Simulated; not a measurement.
# HgSbS: what a guessed cell relaxes into

The task: take a trial cell of HgSbS to zero force and stress.

Program: an electronic-structure code. Level of theory: DFT PBE, scalar-relativistic, plane waves, PAW. These are calculated values, not measurements.

1 further run of the same task is left out (it didn't finish).

## Step 1: Starting point

The structure is tetragonal, space group P4/mmm (No. 123). Conventional cell: a = 3.714 Å, b = 3.714 Å, c = 5.217 Å, α = 90.00°, β = 90.00°, γ = 90.00°. Hg (site symmetry 4/mmm) has 4 Sb at 2.63 Å as nearest neighbours. Around Sb (site symmetry 4/mmm) lie 2 S at 2.61 Å and 4 Hg at 2.63 Å. S (site symmetry 4/mmm) is surrounded by 2 Sb at 2.61 Å.

Structure file:

```cif
data_structure
_symmetry_space_group_name_H-M 'P4/mmm'
_symmetry_Int_Tables_number 123
_cell_length_a 3.7139
_cell_length_b 3.7139
_cell_length_c 5.2169
_cell_angle_alpha 90.000
_cell_angle_beta 90.000
_cell_angle_gamma 90.000
_cell_volume 71.96
loop_
_atom_site_label
_atom_site_type_symbol
_atom_site_symmetry_multiplicity
_atom_site_Wyckoff_symbol
_atom_site_fract_x
_atom_site_fract_y
_atom_site_fract_z
_atom_site_occupancy
Hg1 Hg 1 a 0.00000 0.00000 0.00000 1
Sb1 Sb 1 c 0.50000 0.50000 0.00000 1
S1 S 1 d 0.50000 0.50000 0.50000 1
```

A structure generator made this guess: species swapped into a database cell of LiHPd (P4/mmm, No. 123), with S on the Li sites, Sb on the H sites and Hg on the Pd sites. Lengths come from tabulated atomic sizes and are only a guess.

## Step 2: A first look at the guess

The input, input.yaml:

```yaml
crystal:
  lattice:
    - [3.71386562, 0.0, 0.0]
    - [0.0, 3.71386562, 0.0]
    - [0.0, 0.0, 5.2168653]
  atoms:
    - { symbol: Hg, position: [0.0, 0.0, 0.0] }
    - { symbol: Sb, position: [0.5, 0.5, 0.0] }
    - { symbol: S, position: [0.5, 0.5, 0.5] }
basis:
  ecutwfc: 420
kpoints:
  mp_grid: { grid: [6, 6, 4] }
hamiltonian:
  xc: pbe
scf:
  occupations: { method: gaussian, width: 0.1 }
  lower_state_search: "off"
output:
  forces: true
  stress: true
  eigenvalues: true
```

Run with:

```console
$ dft run input.yaml --threads 1 --pin off --max-ram 2560MiB --backend cpu --events-out ev --progress --plain --runs-dir out
```

The program printed, shortened:

```text
[...]
SCF converged after 6 iterations
Free energy (F): -21198.183297 eV
[...]
E sigma→0 (E₀):  -21198.181005 eV
Entropy (-TS):   -0.004584 eV (-1.528 meV/atom)
Fermi energy:    10.467327 eV
[...]
--- Forces (eV/Å), atoms counted from 1 ---
  atom   1  Hg    -0.00000000     0.00000000     0.00000000
  atom   2  Sb     0.00000000    -0.00000000    -0.00000000
  atom   3  S      0.00000000    -0.00000000    -0.00000000
[...]
--- Stress (GPa, compression-positive) ---
       26.140072       0.000000       0.000000
        0.000000      26.140072      -0.000000
        0.000000      -0.000000      -3.896282
  P = ⅓ Tr σ = 16.1280 GPa (161.280 kbar)
--- Band table (eV; the first three rows and the last of 30) ---
  k-point 0: bands = ["-105.4944", "-54.0253", "-54.0253", "-53.7857", "-19.2374", "-19.2321", "-19.1982", "-19.1728", "-19.1728", "-3.3367", "-0.0574", "1.8541", "2.2288", "2.7991", "2.7991", "3.5696", "4.6000", "8.5709", "8.5709", "11.1529", "11.3651", "11.3651", "13.9766", "16.6273", "18.1004"]
[...]
```

Run time: 2.4 s. Hardware: 1 thread of Arm Neoverse V2, shared host; peak memory 0.35 GiB.

From the probe: pressure 16.1 GPa, largest force 0.00 eV/Å, gap on this mesh none (metal). A cheap, loose relaxation comes first.

(Continued in part 2 of 3.)
